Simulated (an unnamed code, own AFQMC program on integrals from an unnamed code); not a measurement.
**The tungsten atom (quintet): AFQMC on the coupled-cluster ladder, def2-TZVP**

How near does AFQMC come to the top of the ladder for the tungsten atom (quintet)?

Computed with the unnamed code, Gaussian basis, and an in-house AFQMC program on its integrals; all values are calculated. Level: def2-TZVP, frozen cores.

Plan: CCSD(T) on UHF; PBE (unrestricted); CCSDT(Q) on UHF; r2SCAN (unrestricted); PBE0 (unrestricted); B3LYP (unrestricted); CCSDTQ on UHF; wB97M-V (unrestricted); B2PLYP (unrestricted); Phaseless AFQMC, CISD trial on UHF; Phaseless AFQMC, single-determinant trial on UHF; Free-projection AFQMC, CISD trial on UHF.

1 further run of the same task is left out (it didn't finish).

## Step 1: The atom

A free atom, in its lowest state of this spin that the program finds. No spin-orbit coupling is included. Elements past krypton take def2 core potentials.

1 atom, charge 0, spin multiplicity 5.

## Step 2: CCSD(T) on UHF

File in.yaml:

```yaml
crystal:
  periodic: [false, false, false]
  atoms:
    - {symbol: W, position_ang: [0.000000, 0.000000, 0.000000]}
basis:
  gaussian: {orbitals: def2-TZVP}
magnetization: {spin_polarized: true, initial_magnetization: 4}
correlation: {method: ccsd_t, electrons: outside_noble_gas, hamiltonian_folder: ham}
```

Started as:

```
dft run in.yaml --threads 1 --pin off --events-out ev --progress --plain --max-ram 24576MiB --backend cuda --devices 0, --max-vram 18GiB
```

What it wrote, shortened:

```text
Functional definition: HF
  name "HF"
  cite "Fock, Z. Phys. 61, 126 (1930) doi:10.1007/BF01340294"
  parent pbe
[...]
237 factors; integrals over basis functions are off by at most 1.1e-4 eV
[...]
mean field -1804.67241207 eV, -66.3204878927 hartree, gradient 1.8e-6 eV, S^2 6.264370; 22 other end points of the search recorded, 0 dependent functions left out
determinant -1804.67241207 eV, -66.3204878927 hartree, with singles and doubles -1807.14752344 eV, -66.4114465579 hartree
determinant -1804.59275839 eV, -66.3175606738 hartree, with singles and doubles -1807.12624456 eV, -66.4106645735 hartree
determinant -1803.55153784 eV, -66.2792965243 hartree, with singles and doubles -1805.61096866 eV, -66.3549792111 hartree
determinant -1803.30872551 eV, -66.2703733358 hartree, with singles and doubles -1806.42254698 eV, -66.3848041644 hartree
determinant -1803.14996952 eV, -66.2645391608 hartree, with singles and doubles -1805.49388395 eV, -66.3506764276 hartree
determinant -1802.64115894 eV, -66.2458407169 hartree, with singles and doubles -1805.03840309 eV, -66.3339378147 hartree
determinant -1802.22406282 eV, -66.2305127173 hartree, with singles and doubles -1804.81461550 eV, -66.3257137725 hartree
determinant -1802.14100098 eV, -66.2274602509 hartree, with singles and doubles -1804.67608256 eV, -66.3206227806 hartree
determinant -1804.67241207 eV, -66.3204878927 hartree, with singles and doubles -1807.14603391 eV, -66.4113918187 hartree
determinant -1804.59275839 eV, -66.3175606738 hartree, with singles and doubles -1807.11379495 eV, -66.4102070586 hartree
4 core orbitals not correlated: weight in the atoms' cores, before any rotation towards them, 0.999 or more for the frozen orbitals, at most 0.000 for the correlated occupied ones
reference -1804.67241207 eV, -66.3204878927 hartree; 5, 1 occupied and 31, 35 virtual orbitals, 237 factors
second order -2.05508269 eV of doubles, -0.00000000 eV of singles
cycle   1  -2.47362241 eV  change   -5.7e-7 eV  update   1.3e-6
perturbative correction -0.10354933 eV, -0.0038053675 hartree
Total energy: -1807.24958380 eV, -66.4151972070 hartree
```

Run time: 8 s. Hardware: 1 × NVIDIA H100 80GB HBM3 with 1 thread of AMD EPYC 7R13 (Zen 3), shared host; peak host memory 1.6 GiB.

From the report: ⟨S²⟩ of the determinant 6.264 (pure quintet: 6.00); correlation -2.5772 eV; T1 0.020; largest double amplitude 0.10.

This run also writes the integrals to the folder ham.

## Step 3: PBE (unrestricted)

File in.yaml:

```yaml
crystal:
  periodic: [false, false, false]
  atoms:
    - {symbol: W, position_ang: [0.000000, 0.000000, 0.000000]}
basis:
  gaussian: {orbitals: def2-TZVP}
magnetization: {spin_polarized: true, initial_magnetization: 4}
hamiltonian: {xc: {name: PBE}}
output: {orbitals: {seedname: orbitals}}
```

Started as:

```
dft run in.yaml --threads 1 --pin off --events-out ev --progress --plain --max-ram 8192MiB --backend cpu
```

What it wrote, shortened:

```text
Functional definition: PBE
  name "PBE"
  cite "Perdew, Burke & Ernzerhof, Phys. Rev. Lett. 77, 3865 (1996) doi:10.1103/PhysRevLett.77.3865"
  parent pbe
[...]
337 factors; their error is unknown
[...]
mean field -1821.78995722 eV, -66.9495460741 hartree, gradient 2.4e-5 eV, S^2 6.424804; 16 other end points of the search recorded, 0 dependent functions left out
reference -1821.78998165 eV, -66.9495469721 hartree; 9, 5 occupied and 31, 35 virtual orbitals, 337 factors
Total energy: -1821.78998165 eV, -66.9495469721 hartree
```

Run time: 8.5 s. Hardware: 1 thread of AMD EPYC 7R13 (Zen 3), shared host; peak memory 1.6 GiB.

From the report: ⟨S²⟩ of the determinant 6.425 (pure quintet: 6.00).

## Step 4: CCSDT(Q) on UHF

Edit in.yaml of step 3 so:

```diff
@@ -7,3 +7,2 @@
 magnetization: {spin_polarized: true, initial_magnetization: 4}
-hamiltonian: {xc: {name: PBE}}
-output: {orbitals: {seedname: orbitals}}
+correlation: {method: ccsdt_q, electrons: outside_noble_gas}
```

Started as:

```
dft run in.yaml --threads 1 --pin off --events-out ev --progress --plain --max-ram 24576MiB --backend cuda --devices 0, --max-vram 18GiB
```

What it wrote, shortened:

```text
Functional definition: HF
  name "HF"
  cite "Fock, Z. Phys. 61, 126 (1930) doi:10.1007/BF01340294"
  parent pbe
[...]
352 factors; integrals over basis functions are off by at most 5.2e-8 eV
[...]
mean field -1804.67241240 eV, -66.3204879047 hartree, gradient 1.6e-6 eV, S^2 6.264372; 22 other end points of the search recorded, 0 dependent functions left out
determinant -1804.67241240 eV, -66.3204879047 hartree, with singles and doubles -1807.14753021 eV, -66.4114468068 hartree
determinant -1804.59275839 eV, -66.3175606741 hartree, with singles and doubles -1807.12625266 eV, -66.4106648709 hartree
determinant -1803.55152947 eV, -66.2792962170 hartree, with singles and doubles -1805.61147122 eV, -66.3549976800 hartree
determinant -1803.30872556 eV, -66.2703733377 hartree, with singles and doubles -1806.42254572 eV, -66.3848041182 hartree
[...]
determinant -1802.22406307 eV, -66.2305127264 hartree, with singles and doubles -1804.81461638 eV, -66.3257138047 hartree
determinant -1802.14100135 eV, -66.2274602645 hartree, with singles and doubles -1804.67608132 eV, -66.3206227351 hartree
determinant -1804.67241240 eV, -66.3204879047 hartree, with singles and doubles -1807.14603357 eV, -66.4113918060 hartree
determinant -1804.59275839 eV, -66.3175606741 hartree, with singles and doubles -1807.11379477 eV, -66.4102070521 hartree
4 core orbitals not correlated: weight in the atoms' cores, before any rotation towards them, 0.999 or more for the frozen orbitals, at most 0.000 for the correlated occupied ones
reference -1804.67241240 eV, -66.3204879047 hartree; 5, 1 occupied and 31, 35 virtual orbitals, 352 factors
second order -2.05509659 eV of doubles, -0.00000000 eV of singles
cycle   1  -2.31195384 eV  change   -2.6e-1 eV  update   6.6e-2
[...]
cycle  29  -2.57667767 eV  change   -2.1e-7 eV  update   5.5e-7
perturbative correction -0.01022614 eV, -0.0003758037 hartree
Total energy: -1807.25931620 eV, -66.4155548662 hartree
```

Run time: 7.5 s. Hardware: 1 × NVIDIA H100 80GB HBM3 with 1 thread of AMD EPYC 7R13 (Zen 3), shared host; peak host memory 1.6 GiB.

From the report: ⟨S²⟩ of the determinant 6.264 (pure quintet: 6.00); correlation -2.5869 eV; T1 0.099; largest double amplitude 0.21.

## Step 5: r2SCAN (unrestricted)

Edit in.yaml of step 4 so:

```diff
@@ -7,2 +7,2 @@
 magnetization: {spin_polarized: true, initial_magnetization: 4}
-correlation: {method: ccsdt_q, electrons: outside_noble_gas}
+hamiltonian: {xc: {name: r2SCAN}}
```

Started as:

```
dft run in.yaml --threads 1 --pin off --events-out ev --progress --plain --max-ram 8192MiB --backend cpu
```

What it wrote, shortened:

```text
Functional definition: r2SCAN
  name "r2SCAN"
  cite "Furness, Kaplan, Ning, Perdew & Sun, J. Phys. Chem. Lett. 11, 8208 (2020) doi:10.1021/acs.jpclett.0c02405"
  cite "Furness, Kaplan, Ning, Perdew & Sun, J. Phys. Chem. Lett. 11, 9248 (2020) doi:10.1021/acs.jpclett.0c03077"
  parent r2scan
[...]
337 factors; their error is unknown
[...]
mean field -1822.00730237 eV, -66.9575333613 hartree, gradient 9.4e-6 eV, S^2 6.623082; 7 other end points of the search recorded, 0 dependent functions left out
reference -1822.00731999 eV, -66.9575340088 hartree; 9, 5 occupied and 31, 35 virtual orbitals, 337 factors
Total energy: -1822.00731999 eV, -66.9575340088 hartree
```

Run time: 12 s. Hardware: 1 thread of AMD EPYC 7R13 (Zen 3), shared host; peak memory 1.6 GiB.

From the report: ⟨S²⟩ of the determinant 6.623 (pure quintet: 6.00). The determinant is far from a pure spin state, so its energy mixes those of several spin states (harmless only where they are near-degenerate, as at dissociation).

## Step 6: PBE0 (unrestricted)

Edit in.yaml of step 5 so:

```diff
@@ -7,2 +7,3 @@
 magnetization: {spin_polarized: true, initial_magnetization: 4}
-hamiltonian: {xc: {name: r2SCAN}}
+hamiltonian: {xc: {name: PBE0}}
+output: {orbitals: {seedname: orbitals}}
```

Same command.

What it wrote, shortened:

```text
Functional definition: PBE0
  name "PBE0"
  cite "Adamo & Barone, J. Chem. Phys. 110, 6158 (1999) doi:10.1063/1.478522"
  cite "Perdew, Burke & Ernzerhof, Phys. Rev. Lett. 77, 3865 (1996) doi:10.1103/PhysRevLett.77.3865"
  parent pbe
[...]
400 factors; their error is unknown
[...]
mean field -1820.71320760 eV, -66.9099762556 hartree, gradient 6.0e-6 eV, S^2 6.391496; 18 other end points of the search recorded, 0 dependent functions left out
reference -1820.71322569 eV, -66.9099769202 hartree; 9, 5 occupied and 31, 35 virtual orbitals, 400 factors
Total energy: -1820.71322569 eV, -66.9099769202 hartree
```

Run time: 6 s. Hardware: 1 thread of AMD EPYC 7R13 (Zen 3), shared host; peak memory 1.6 GiB.

From the report: ⟨S²⟩ of the determinant 6.391 (pure quintet: 6.00).

## Step 7: B3LYP (unrestricted)

Edit in.yaml of step 6 so:

```diff
@@ -7,3 +7,2 @@
 magnetization: {spin_polarized: true, initial_magnetization: 4}
-hamiltonian: {xc: {name: PBE0}}
-output: {orbitals: {seedname: orbitals}}
+hamiltonian: {xc: {name: B3LYP}}
```

The command is unchanged.

What it wrote, shortened:

```text
Functional definition: B3LYP
  name "B3LYP"
  cite "Stephens, Devlin, Chabalowski & Frisch, J. Phys. Chem. 98, 11623 (1994) doi:10.1021/j100096a001"
  cite "Becke, Phys. Rev. A 38, 3098 (1988) doi:10.1103/PhysRevA.38.3098"
  cite "Lee, Yang & Parr, Phys. Rev. B 37, 785 (1988) doi:10.1103/PhysRevB.37.785"
  cite "Vosko, Wilk & Nusair, Can. J. Phys. 58, 1200 (1980) doi:10.1139/p80-159"
[...]
393 factors; their error is unknown
[...]
mean field -1821.68460395 eV, -66.9456744128 hartree, gradient 1.5e-6 eV, S^2 6.178145; 16 other end points of the search recorded, 0 dependent functions left out
reference -1821.68474445 eV, -66.9456795763 hartree; 9, 5 occupied and 31, 35 virtual orbitals, 393 factors
Total energy: -1821.68474445 eV, -66.9456795763 hartree
```

Wall time 5.5 s (1 thread of AMD EPYC 7R13 (Zen 3), shared host); peak memory 1.6 GiB.

From the report: ⟨S²⟩ of the determinant 6.178 (pure quintet: 6.00).

## Step 8: CCSDTQ on UHF

Edit in.yaml of step 7 so:

```diff
@@ -7,2 +7,2 @@
 magnetization: {spin_polarized: true, initial_magnetization: 4}
-hamiltonian: {xc: {name: B3LYP}}
+correlation: {method: ccsdtq, electrons: outside_noble_gas}
```

Started as:

```
dft run in.yaml --threads 1 --pin off --events-out ev --progress --plain --max-ram 24576MiB --backend cuda --devices 0, --max-vram 18GiB
```

What it wrote, shortened:

```text
Functional definition: HF
  name "HF"
  cite "Fock, Z. Phys. 61, 126 (1930) doi:10.1007/BF01340294"
  parent pbe
[...]
352 factors; integrals over basis functions are off by at most 5.2e-8 eV
[...]
mean field -1804.67241240 eV, -66.3204879047 hartree, gradient 1.6e-6 eV, S^2 6.264372; 22 other end points of the search recorded, 0 dependent functions left out
determinant -1804.67241240 eV, -66.3204879047 hartree, with singles and doubles -1807.14753021 eV, -66.4114468068 hartree
determinant -1804.59275839 eV, -66.3175606741 hartree, with singles and doubles -1807.12625266 eV, -66.4106648709 hartree
determinant -1803.55152947 eV, -66.2792962170 hartree, with singles and doubles -1805.61147122 eV, -66.3549976800 hartree
determinant -1803.30872556 eV, -66.2703733377 hartree, with singles and doubles -1806.42254572 eV, -66.3848041182 hartree
[...]
determinant -1802.22406307 eV, -66.2305127264 hartree, with singles and doubles -1804.81461638 eV, -66.3257138047 hartree
determinant -1802.14100135 eV, -66.2274602645 hartree, with singles and doubles -1804.67608132 eV, -66.3206227351 hartree
determinant -1804.67241240 eV, -66.3204879047 hartree, with singles and doubles -1807.14603357 eV, -66.4113918060 hartree
determinant -1804.59275839 eV, -66.3175606741 hartree, with singles and doubles -1807.11379477 eV, -66.4102070521 hartree
4 core orbitals not correlated: weight in the atoms' cores, before any rotation towards them, 0.999 or more for the frozen orbitals, at most 0.000 for the correlated occupied ones
reference -1804.67241240 eV, -66.3204879047 hartree; 5, 1 occupied and 31, 35 virtual orbitals, 352 factors
second order -2.05509659 eV of doubles, -0.00000000 eV of singles
cycle   1  -2.31195384 eV  change   -2.6e-1 eV  update   6.6e-2
[...]
cycle  30  -2.58643111 eV  change    1.6e-7 eV  update   6.1e-7
Total energy: -1807.25884350 eV, -66.4155374947 hartree
```

It took 18 s on 1 × NVIDIA H100 80GB HBM3 with 1 thread of AMD EPYC 7R13 (Zen 3), shared host; peak host memory 1.6 GiB.

From the report: ⟨S²⟩ of the determinant 6.264 (pure quintet: 6.00); correlation -2.5864 eV; T1 0.090; largest double amplitude 0.20.

[end of part 1 of 2]
